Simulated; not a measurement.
# CHGeSi (quartet): PBE, revPBE, r2SCAN, PBE0, B3LYP over vertical spin and charge gaps and displaced geometries, cc-pVDZ, part 2 of 3

Gaussian basis; cc-pVDZ, all electrons in the functionals. The steps go on from the part before.

### 16 r2SCAN, charge 1, quintet

in.yaml

```yaml
crystal:
  periodic: [false, false, false]
  atoms:
    - {symbol: C, position_ang: [0.000000, -0.214501, 2.273453]}
    - {symbol: Ge, position_ang: [0.000000, 0.078542, 0.391845]}
    - {symbol: Si, position_ang: [0.000000, -0.160665, -1.922927]}
    - {symbol: H, position_ang: [0.000000, 1.372452, -1.749119]}
basis:
  gaussian: {orbitals: cc-pVDZ}
total_charge: 1
magnetization: {spin_polarized: true, initial_magnetization: 4}
hamiltonian: {xc: {name: r2SCAN}}
output: {forces: true}
```

The run is started by

```sh
$ dft run in.yaml --threads 1 --pin off --events-out ev --progress --plain --max-ram 2393MiB
```

The program printed:

```text
Functional definition: r2SCAN
  name "r2SCAN"
  cite "Furness, Kaplan, Ning, Perdew & Sun, J. Phys. Chem. Lett. 11, 8208 (2020) doi:10.1021/acs.jpclett.0c02405"
  cite "Furness, Kaplan, Ning, Perdew & Sun, J. Phys. Chem. Lett. 11, 9248 (2020) doi:10.1021/acs.jpclett.0c03077"
  parent r2scan
  parameter k0 = 0.174
  parameter k1 = 0.065
  parameter a1 = 4.9479
  exchange = r2scan_x(k0 = k0, k1 = k1, a1 = a1)
  correlation = r2scan_c
851 factors; their error is unknown
mean field evaluation 1: about -65423.0750 eV, gradient 3.0e1 eV
mean field evaluation 2: about -65355.1430 eV, gradient 7.3e1 eV
mean field evaluation 4: about -65430.0081 eV, gradient 8.9e0 eV
mean field evaluation 8: about -65430.8974 eV, gradient 2.7e-1 eV
mean field evaluation 16: about -65430.8889 eV, gradient 3.8e-3 eV
mean field evaluation 32: about -65430.8537 eV, gradient 9.7e-1 eV
mean field -65430.88886820 eV, -2404.5408152569 hartree, gradient 4.3e-5 eV, S^2 6.023479; 2 other end points of the search recorded, 0 dependent functions left out
the calculation of the forces begins
reference -65430.88887882 eV, -2404.5408156472 hartree; 28, 24 occupied and 36, 40 virtual orbitals, 851 factors
Total energy: -65430.88887882 eV, -2404.5408156472 hartree
Atom 0 at     0.000000    -0.214501     2.273453 Å, force    -0.000000    -0.028822     0.184934 eV/Å
Atom 1 at     0.000000     0.078542     0.391845 Å, force    -0.000000    -0.049162    -0.234520 eV/Å
Atom 2 at     0.000000    -0.160665    -1.922927 Å, force     0.000000    -0.014714     0.149110 eV/Å
Atom 3 at     0.000000     1.372452    -1.749119 Å, force     0.000000     0.092699    -0.099523 eV/Å
Dipole moment:     0.000000     0.015751    -0.266347 e Å
```

Wall time 12 s (1 thread of Arm Neoverse V1, shared host).

From the report: ⟨S²⟩ of the determinant 6.023 (pure quintet: 6.00).

From charge 0, quartet: +811.0 kJ/mol.

### 17 r2SCAN, displaced geometry v1

in.yaml

```yaml
crystal:
  periodic: [false, false, false]
  atoms:
    - {symbol: C, position_ang: [-0.010612, -0.214676, 2.294064]}
    - {symbol: Ge, position_ang: [-0.011445, 0.062224, 0.401303]}
    - {symbol: Si, position_ang: [0.036519, -0.117673, -1.956082]}
    - {symbol: H, position_ang: [-0.066258, 1.352630, -1.752472]}
basis:
  gaussian: {orbitals: cc-pVDZ}
magnetization: {spin_polarized: true, initial_magnetization: 3}
hamiltonian: {xc: {name: r2SCAN}}
```

Launched as before.

The program printed, cut to the lines that bear on the results:

```text
Functional definition: r2SCAN
  name "r2SCAN"
  cite "Furness, Kaplan, Ning, Perdew & Sun, J. Phys. Chem. Lett. 11, 8208 (2020) doi:10.1021/acs.jpclett.0c02405"
  cite "Furness, Kaplan, Ning, Perdew & Sun, J. Phys. Chem. Lett. 11, 9248 (2020) doi:10.1021/acs.jpclett.0c03077"
  parent r2scan
[...]
851 factors; their error is unknown
[...]
mean field -65439.25815476 eV, -2404.8483808651 hartree, gradient 2.6e-6 eV, S^2 3.767015; 6 other end points of the search recorded, 0 dependent functions left out
reference -65439.25816480 eV, -2404.8483812342 hartree; 28, 25 occupied and 36, 39 virtual orbitals, 851 factors
Total energy: -65439.25816480 eV, -2404.8483812342 hartree
```

Wall time 33 s (1 thread of Arm Neoverse V1, shared host).

From the report: ⟨S²⟩ of the determinant 3.767 (pure quartet: 3.75).

From charge 0, quartet: +3.4 kJ/mol.

### 18 r2SCAN, displaced geometry v2

in.yaml

```yaml
crystal:
  periodic: [false, false, false]
  atoms:
    - {symbol: C, position_ang: [0.127130, -0.213207, 2.265014]}
    - {symbol: Ge, position_ang: [-0.037744, 0.088210, 0.395000]}
    - {symbol: Si, position_ang: [0.038876, -0.183421, -1.927952]}
    - {symbol: H, position_ang: [0.121985, 1.294426, -1.735930]}
basis:
  gaussian: {orbitals: cc-pVDZ}
magnetization: {spin_polarized: true, initial_magnetization: 3}
hamiltonian: {xc: {name: r2SCAN}}
output: {forces: true}
```

Same command.

The program printed:

```text
Functional definition: r2SCAN
  name "r2SCAN"
  cite "Furness, Kaplan, Ning, Perdew & Sun, J. Phys. Chem. Lett. 11, 8208 (2020) doi:10.1021/acs.jpclett.0c02405"
  cite "Furness, Kaplan, Ning, Perdew & Sun, J. Phys. Chem. Lett. 11, 9248 (2020) doi:10.1021/acs.jpclett.0c03077"
  parent r2scan
  parameter k0 = 0.174
  parameter k1 = 0.065
  parameter a1 = 4.9479
  exchange = r2scan_x(k0 = k0, k1 = k1, a1 = a1)
  correlation = r2scan_c
851 factors; their error is unknown
mean field evaluation 1: about -65436.0660 eV, gradient 2.1e1 eV
mean field evaluation 2: about -65399.6766 eV, gradient 5.9e1 eV
mean field evaluation 4: about -65438.0751 eV, gradient 1.1e1 eV
mean field evaluation 8: about -65439.2709 eV, gradient 1.7e-1 eV
mean field evaluation 16: about -65439.2598 eV, gradient 3.3e-3 eV
mean field evaluation 32: about -65439.2598 eV, gradient 3.9e-5 eV
mean field -65439.25982635 eV, -2404.8484422948 hartree, gradient 1.5e-5 eV, S^2 3.767711; 6 other end points of the search recorded, 0 dependent functions left out
the calculation of the forces begins
reference -65439.25983629 eV, -2404.8484426601 hartree; 28, 25 occupied and 36, 39 virtual orbitals, 851 factors
Total energy: -65439.25983629 eV, -2404.8484426601 hartree
Atom 0 at     0.127130    -0.213207     2.265014 Å, force    -0.006909    -0.069159     0.261191 eV/Å
Atom 1 at    -0.037744     0.088210     0.395000 Å, force     0.028268     0.036751    -0.245185 eV/Å
Atom 2 at     0.038876    -0.183421    -1.927952 Å, force    -0.067164    -0.984276    -0.059985 eV/Å
Atom 3 at     0.121985     1.294426    -1.735930 Å, force     0.045805     1.016684     0.043980 eV/Å
Dipole moment:    -0.061370     0.175232    -0.255795 e Å
```

It took 20 s on 1 thread of Arm Neoverse V1, shared host.

From the report: ⟨S²⟩ of the determinant 3.768 (pure quartet: 3.75).

From charge 0, quartet: +3.3 kJ/mol.

### 19 PBE0, charge 0, quartet

in.yaml

```yaml
crystal:
  periodic: [false, false, false]
  atoms:
    - {symbol: C, position_ang: [0.000000, -0.214501, 2.273453]}
    - {symbol: Ge, position_ang: [0.000000, 0.078542, 0.391845]}
    - {symbol: Si, position_ang: [0.000000, -0.160665, -1.922927]}
    - {symbol: H, position_ang: [0.000000, 1.372452, -1.749119]}
basis:
  gaussian: {orbitals: cc-pVDZ}
magnetization: {spin_polarized: true, initial_magnetization: 3}
hamiltonian: {xc: {name: PBE0}}
output: {orbitals: {seedname: orbitals}}
```

The command is unchanged.

The program printed, cut to the lines that bear on the results:

```text
Functional definition: PBE0
  name "PBE0"
  cite "Adamo & Barone, J. Chem. Phys. 110, 6158 (1999) doi:10.1063/1.478522"
  cite "Perdew, Burke & Ernzerhof, Phys. Rev. Lett. 77, 3865 (1996) doi:10.1103/PhysRevLett.77.3865"
  parent pbe
[...]
690 factors; integrals over basis functions are off by at most 1.2e-3 eV
[...]
mean field -65429.09949973 eV, -2404.4750571786 hartree, gradient 1.5e-5 eV, S^2 3.761590; 3 other end points of the search recorded, 0 dependent functions left out
reference -65429.09952272 eV, -2404.4750580236 hartree; 28, 25 occupied and 36, 39 virtual orbitals, 690 factors
Total energy: -65429.09952272 eV, -2404.4750580236 hartree
```

Run time: 7.5 s. Hardware: 1 thread of Arm Neoverse V1, shared host.

From the report: ⟨S²⟩ of the determinant 3.762 (pure quartet: 3.75).

### 20 PBE0, charge 0, doublet

in.yaml: that of step 19 with these lines changed.

```diff
@@ -9,4 +9,4 @@
   gaussian: {orbitals: cc-pVDZ}
-magnetization: {spin_polarized: true, initial_magnetization: 3}
+magnetization: {spin_polarized: true, initial_magnetization: 1}
 hamiltonian: {xc: {name: PBE0}}
-output: {orbitals: {seedname: orbitals}}
+output: {forces: true, orbitals: {seedname: orbitals}}
```

Same command.

The program printed:

```text
Functional definition: PBE0
  name "PBE0"
  cite "Adamo & Barone, J. Chem. Phys. 110, 6158 (1999) doi:10.1063/1.478522"
  cite "Perdew, Burke & Ernzerhof, Phys. Rev. Lett. 77, 3865 (1996) doi:10.1103/PhysRevLett.77.3865"
  parent pbe
  parameter a = 0.25
  parameter kappa = 0.804
  parameter beta = 0.06672455060314922
  exchange = (1 - a)*pbe_x(kappa = kappa, mu = beta*pi^2/3) + a*exact_x
  correlation = pbe_c(beta = beta)
690 factors; integrals over basis functions are off by at most 1.2e-3 eV
mean field evaluation 1: about -65423.0329 eV, gradient 3.0e1 eV
mean field evaluation 2: about -65351.4353 eV, gradient 7.5e1 eV
mean field evaluation 4: about -65427.9293 eV, gradient 1.3e1 eV
mean field evaluation 8: about -65429.5984 eV, gradient 5.2e-1 eV
mean field evaluation 16: about -65429.6957 eV, gradient 1.5e-1 eV
mean field evaluation 32: about -65429.6969 eV, gradient 4.6e-5 eV
mean field evaluation 64: about -65429.5227 eV, gradient 1.4e-3 eV
mean field -65429.69691970 eV, -2404.4970119576 hartree, gradient 2.0e-5 eV, S^2 1.222171; 6 other end points of the search recorded, 0 dependent functions left out
the calculation of the forces begins
reference -65429.69694188 eV, -2404.4970127724 hartree; 27, 26 occupied and 37, 38 virtual orbitals, 690 factors
Total energy: -65429.69694188 eV, -2404.4970127724 hartree
Atom 0 at     0.000000    -0.214501     2.273453 Å, force    -0.000000     0.169270    -0.879641 eV/Å
Atom 1 at     0.000000     0.078542     0.391845 Å, force     0.000000    -0.274014     0.633605 eV/Å
Atom 2 at     0.000000    -0.160665    -1.922927 Å, force    -0.000000    -0.087248     0.304418 eV/Å
Atom 3 at     0.000000     1.372452    -1.749119 Å, force     0.000000     0.191991    -0.058381 eV/Å
Dipole moment:     0.000000     0.133407    -0.488166 e Å
```

It took 25 s on 1 thread of Arm Neoverse V1, shared host.

From the report: ⟨S²⟩ of the determinant 1.222 (pure doublet: 0.75).

From charge 0, quartet: -57.6 kJ/mol.

### 21 PBE0, charge 0, sextet

in.yaml: that of step 20 with these lines changed.

```diff
@@ -9,3 +9,3 @@
   gaussian: {orbitals: cc-pVDZ}
-magnetization: {spin_polarized: true, initial_magnetization: 1}
+magnetization: {spin_polarized: true, initial_magnetization: 5}
 hamiltonian: {xc: {name: PBE0}}
```

The command is unchanged.

The program printed:

```text
Functional definition: PBE0
  name "PBE0"
  cite "Adamo & Barone, J. Chem. Phys. 110, 6158 (1999) doi:10.1063/1.478522"
  cite "Perdew, Burke & Ernzerhof, Phys. Rev. Lett. 77, 3865 (1996) doi:10.1103/PhysRevLett.77.3865"
  parent pbe
  parameter a = 0.25
  parameter kappa = 0.804
  parameter beta = 0.06672455060314922
  exchange = (1 - a)*pbe_x(kappa = kappa, mu = beta*pi^2/3) + a*exact_x
  correlation = pbe_c(beta = beta)
690 factors; integrals over basis functions are off by at most 1.2e-3 eV
mean field evaluation 1: about -65425.7134 eV, gradient 1.3e1 eV
mean field evaluation 2: about -65422.6174 eV, gradient 2.3e1 eV
mean field evaluation 4: about -65427.0908 eV, gradient 2.5e0 eV
mean field evaluation 8: about -65427.2065 eV, gradient 4.2e-1 eV
mean field evaluation 16: about -65427.2170 eV, gradient 8.4e-3 eV
mean field evaluation 32: about -65426.2553 eV, gradient 3.8e0 eV
mean field -65427.21703178 eV, -2404.4058777575 hartree, gradient 2.8e-5 eV, S^2 8.761329; 3 other end points of the search recorded, 0 dependent functions left out
the calculation of the forces begins
reference -65427.21705668 eV, -2404.4058786725 hartree; 29, 24 occupied and 35, 40 virtual orbitals, 690 factors
Total energy: -65427.21705668 eV, -2404.4058786725 hartree
Atom 0 at     0.000000    -0.214501     2.273453 Å, force    -0.000000    -1.205709     1.905207 eV/Å
Atom 1 at     0.000000     0.078542     0.391845 Å, force     0.000000     1.952848    -0.924175 eV/Å
Atom 2 at     0.000000    -0.160665    -1.922927 Å, force    -0.000000    -0.712812    -0.836524 eV/Å
Atom 3 at     0.000000     1.372452    -1.749119 Å, force     0.000000    -0.034327    -0.144508 eV/Å
Dipole moment:     0.000000    -0.027913    -0.029034 e Å
```

Wall time 6.5 s (1 thread of Arm Neoverse V1, shared host).

From the report: ⟨S²⟩ of the determinant 8.761 (pure sextet: 8.75).

From charge 0, quartet: +181.6 kJ/mol.

### 22 PBE0, charge 1, triplet

in.yaml: that of step 21 with these lines changed.

```diff
@@ -9,4 +9,5 @@
   gaussian: {orbitals: cc-pVDZ}
-magnetization: {spin_polarized: true, initial_magnetization: 5}
+total_charge: 1
+magnetization: {spin_polarized: true, initial_magnetization: 2}
 hamiltonian: {xc: {name: PBE0}}
-output: {forces: true, orbitals: {seedname: orbitals}}
+output: {orbitals: {seedname: orbitals}}
```

The command is unchanged.

The program printed, cut to the lines that bear on the results:

```text
Functional definition: PBE0
  name "PBE0"
  cite "Adamo & Barone, J. Chem. Phys. 110, 6158 (1999) doi:10.1063/1.478522"
  cite "Perdew, Burke & Ernzerhof, Phys. Rev. Lett. 77, 3865 (1996) doi:10.1103/PhysRevLett.77.3865"
  parent pbe
[...]
690 factors; integrals over basis functions are off by at most 1.2e-3 eV
[...]
mean field -65421.08952926 eV, -2404.1806961930 hartree, gradient 1.6e-6 eV, S^2 2.006895; 4 other end points of the search recorded, 0 dependent functions left out
reference -65421.08955282 eV, -2404.1806970590 hartree; 27, 25 occupied and 37, 39 virtual orbitals, 690 factors
Total energy: -65421.08955282 eV, -2404.1806970590 hartree
```

Wall time 10 s (1 thread of Arm Neoverse V1, shared host).

From the report: ⟨S²⟩ of the determinant 2.007 (pure triplet: 2.00).

From charge 0, quartet: +772.8 kJ/mol.

### 23 PBE0, charge 1, quintet

in.yaml: that of step 22 with these lines changed.

```diff
@@ -10,4 +10,4 @@
 total_charge: 1
-magnetization: {spin_polarized: true, initial_magnetization: 2}
+magnetization: {spin_polarized: true, initial_magnetization: 4}
 hamiltonian: {xc: {name: PBE0}}
-output: {orbitals: {seedname: orbitals}}
+output: {forces: true, orbitals: {seedname: orbitals}}
```

The command is unchanged.

The program printed:

```text
Functional definition: PBE0
  name "PBE0"
  cite "Adamo & Barone, J. Chem. Phys. 110, 6158 (1999) doi:10.1063/1.478522"
  cite "Perdew, Burke & Ernzerhof, Phys. Rev. Lett. 77, 3865 (1996) doi:10.1103/PhysRevLett.77.3865"
  parent pbe
  parameter a = 0.25
  parameter kappa = 0.804
  parameter beta = 0.06672455060314922
  exchange = (1 - a)*pbe_x(kappa = kappa, mu = beta*pi^2/3) + a*exact_x
  correlation = pbe_c(beta = beta)
690 factors; integrals over basis functions are off by at most 1.2e-3 eV
mean field evaluation 1: about -65414.9436 eV, gradient 2.6e1 eV
mean field evaluation 2: about -65375.2775 eV, gradient 6.3e1 eV
mean field evaluation 4: about -65420.2953 eV, gradient 5.0e0 eV
mean field evaluation 8: about -65420.6257 eV, gradient 4.0e-1 eV
mean field evaluation 16: about -65420.6748 eV, gradient 1.2e-2 eV
mean field evaluation 32: about -65420.3876 eV, gradient 1.7e0 eV
mean field -65420.67485273 eV, -2404.1654571119 hartree, gradient 4.1e-5 eV, S^2 6.020242; 2 other end points of the search recorded, 0 dependent functions left out
the calculation of the forces begins
reference -65420.67487801 eV, -2404.1654580406 hartree; 28, 24 occupied and 36, 40 virtual orbitals, 690 factors
Total energy: -65420.67487801 eV, -2404.1654580406 hartree
Atom 0 at     0.000000    -0.214501     2.273453 Å, force    -0.000000    -0.016682     0.222763 eV/Å
Atom 1 at     0.000000     0.078542     0.391845 Å, force     0.000000    -0.042074    -0.174819 eV/Å
Atom 2 at     0.000000    -0.160665    -1.922927 Å, force    -0.000000    -0.049088     0.013919 eV/Å
Atom 3 at     0.000000     1.372452    -1.749119 Å, force     0.000000     0.107844    -0.061862 eV/Å
Dipole moment:     0.000000     0.020450    -0.276553 e Å
```

Wall time 6 s (1 thread of Arm Neoverse V1, shared host).

From the report: ⟨S²⟩ of the determinant 6.020 (pure quintet: 6.00).

From charge 0, quartet: +812.9 kJ/mol.

### 24 PBE0, displaced geometry v1

in.yaml

```yaml
crystal:
  periodic: [false, false, false]
  atoms:
    - {symbol: C, position_ang: [-0.010612, -0.214676, 2.294064]}
    - {symbol: Ge, position_ang: [-0.011445, 0.062224, 0.401303]}
    - {symbol: Si, position_ang: [0.036519, -0.117673, -1.956082]}
    - {symbol: H, position_ang: [-0.066258, 1.352630, -1.752472]}
basis:
  gaussian: {orbitals: cc-pVDZ}
magnetization: {spin_polarized: true, initial_magnetization: 3}
hamiltonian: {xc: {name: PBE0}}
output: {orbitals: {seedname: orbitals}}
```

The command is unchanged.

The program printed, cut to the lines that bear on the results:

```text
Functional definition: PBE0
  name "PBE0"
  cite "Adamo & Barone, J. Chem. Phys. 110, 6158 (1999) doi:10.1063/1.478522"
  cite "Perdew, Burke & Ernzerhof, Phys. Rev. Lett. 77, 3865 (1996) doi:10.1103/PhysRevLett.77.3865"
  parent pbe
[...]
690 factors; integrals over basis functions are off by at most 1.3e-3 eV
[...]
mean field -65429.06366051 eV, -2404.4737401117 hartree, gradient 2.1e-5 eV, S^2 3.761292; 4 other end points of the search recorded, 0 dependent functions left out
reference -65429.06368340 eV, -2404.4737409526 hartree; 28, 25 occupied and 36, 39 virtual orbitals, 690 factors
Total energy: -65429.06368340 eV, -2404.4737409526 hartree
```

Wall time 8.5 s (1 thread of Arm Neoverse V1, shared host).

From the report: ⟨S²⟩ of the determinant 3.761 (pure quartet: 3.75).

From charge 0, quartet: +3.5 kJ/mol.

### 25 PBE0, displaced geometry v2

in.yaml

```yaml
crystal:
  periodic: [false, false, false]
  atoms:
    - {symbol: C, position_ang: [0.127130, -0.213207, 2.265014]}
    - {symbol: Ge, position_ang: [-0.037744, 0.088210, 0.395000]}
    - {symbol: Si, position_ang: [0.038876, -0.183421, -1.927952]}
    - {symbol: H, position_ang: [0.121985, 1.294426, -1.735930]}
basis:
  gaussian: {orbitals: cc-pVDZ}
magnetization: {spin_polarized: true, initial_magnetization: 3}
hamiltonian: {xc: {name: PBE0}}
output: {forces: true, orbitals: {seedname: orbitals}}
```

The command is unchanged.

The program printed:

```text
Functional definition: PBE0
  name "PBE0"
  cite "Adamo & Barone, J. Chem. Phys. 110, 6158 (1999) doi:10.1063/1.478522"
  cite "Perdew, Burke & Ernzerhof, Phys. Rev. Lett. 77, 3865 (1996) doi:10.1103/PhysRevLett.77.3865"
  parent pbe
  parameter a = 0.25
  parameter kappa = 0.804
  parameter beta = 0.06672455060314922
  exchange = (1 - a)*pbe_x(kappa = kappa, mu = beta*pi^2/3) + a*exact_x
  correlation = pbe_c(beta = beta)
690 factors; integrals over basis functions are off by at most 1.3e-3 eV
mean field evaluation 1: about -65426.8066 eV, gradient 1.8e1 eV
mean field evaluation 2: about -65408.5135 eV, gradient 4.7e1 eV
mean field evaluation 4: about -65428.7959 eV, gradient 4.7e0 eV
mean field evaluation 8: about -65429.0549 eV, gradient 2.1e-1 eV
mean field evaluation 16: about -65429.0612 eV, gradient 8.6e-3 eV
mean field evaluation 32: about -65429.0612 eV, gradient 2.3e-4 eV
mean field -65429.06118434 eV, -2404.4736491140 hartree, gradient 9.7e-6 eV, S^2 3.761969; 4 other end points of the search recorded, 0 dependent functions left out
the calculation of the forces begins
reference -65429.06120704 eV, -2404.4736499482 hartree; 28, 25 occupied and 36, 39 virtual orbitals, 690 factors
Total energy: -65429.06120704 eV, -2404.4736499482 hartree
Atom 0 at     0.127130    -0.213207     2.265014 Å, force    -0.025821    -0.011229     0.169335 eV/Å
Atom 1 at    -0.037744     0.088210     0.395000 Å, force     0.054632    -0.063014    -0.138888 eV/Å
Atom 2 at     0.038876    -0.183421    -1.927952 Å, force    -0.080329    -0.983488    -0.065914 eV/Å
Atom 3 at     0.121985     1.294426    -1.735930 Å, force     0.051517     1.057731     0.035467 eV/Å
Dipole moment:    -0.063330     0.176163    -0.275924 e Å
```

Run time: 10 s. Hardware: 1 thread of Arm Neoverse V1, shared host.

From the report: ⟨S²⟩ of the determinant 3.762 (pure quartet: 3.75).

From charge 0, quartet: +3.7 kJ/mol.

### 26 B3LYP, charge 0, quartet

in.yaml

```yaml
crystal:
  periodic: [false, false, false]
  atoms:
    - {symbol: C, position_ang: [0.000000, -0.214501, 2.273453]}
    - {symbol: Ge, position_ang: [0.000000, 0.078542, 0.391845]}
    - {symbol: Si, position_ang: [0.000000, -0.160665, -1.922927]}
    - {symbol: H, position_ang: [0.000000, 1.372452, -1.749119]}
basis:
  gaussian: {orbitals: cc-pVDZ}
magnetization: {spin_polarized: true, initial_magnetization: 3}
hamiltonian: {xc: {name: B3LYP}}
```

Launched as before.

The program printed, cut to the lines that bear on the results:

```text
Functional definition: B3LYP
  name "B3LYP"
  cite "Stephens, Devlin, Chabalowski & Frisch, J. Phys. Chem. 98, 11623 (1994) doi:10.1021/j100096a001"
  cite "Becke, Phys. Rev. A 38, 3098 (1988) doi:10.1103/PhysRevA.38.3098"
  cite "Lee, Yang & Parr, Phys. Rev. B 37, 785 (1988) doi:10.1103/PhysRevB.37.785"
  cite "Vosko, Wilk & Nusair, Can. J. Phys. 58, 1200 (1980) doi:10.1139/p80-159"
[...]
690 factors; integrals over basis functions are off by at most 1.2e-3 eV
[...]
mean field -65442.59962678 eV, -2404.9711776971 hartree, gradient 8.4e-6 eV, S^2 3.758479; 6 other end points of the search recorded, 0 dependent functions left out
reference -65442.59983209 eV, -2404.9711852419 hartree; 28, 25 occupied and 36, 39 virtual orbitals, 690 factors
Total energy: -65442.59983209 eV, -2404.9711852419 hartree
```

It took 14 s on 1 thread of Arm Neoverse V1, shared host.

From the report: ⟨S²⟩ of the determinant 3.758 (pure quartet: 3.75).

### 27 B3LYP, charge 0, doublet

in.yaml: that of step 26 with these lines changed.

```diff
@@ -9,3 +9,3 @@
   gaussian: {orbitals: cc-pVDZ}
-magnetization: {spin_polarized: true, initial_magnetization: 3}
+magnetization: {spin_polarized: true, initial_magnetization: 1}
 hamiltonian: {xc: {name: B3LYP}}
```

Same command.

The program printed, cut to the lines that bear on the results:

```text
Functional definition: B3LYP
  name "B3LYP"
  cite "Stephens, Devlin, Chabalowski & Frisch, J. Phys. Chem. 98, 11623 (1994) doi:10.1021/j100096a001"
  cite "Becke, Phys. Rev. A 38, 3098 (1988) doi:10.1103/PhysRevA.38.3098"
  cite "Lee, Yang & Parr, Phys. Rev. B 37, 785 (1988) doi:10.1103/PhysRevB.37.785"
  cite "Vosko, Wilk & Nusair, Can. J. Phys. 58, 1200 (1980) doi:10.1139/p80-159"
[...]
690 factors; integrals over basis functions are off by at most 1.2e-3 eV
[...]
mean field -65443.32324648 eV, -2404.9977702304 hartree, gradient 1.5e-5 eV, S^2 1.085500; 8 other end points of the search recorded, 0 dependent functions left out
reference -65443.32345517 eV, -2404.9977778995 hartree; 27, 26 occupied and 37, 38 virtual orbitals, 690 factors
Total energy: -65443.32345517 eV, -2404.9977778995 hartree
```

Run time: 14 s. Hardware: 1 thread of Arm Neoverse V1, shared host.

From the report: ⟨S²⟩ of the determinant 1.085 (pure doublet: 0.75).

From charge 0, quartet: -69.8 kJ/mol.

[end of part 2 of 3]
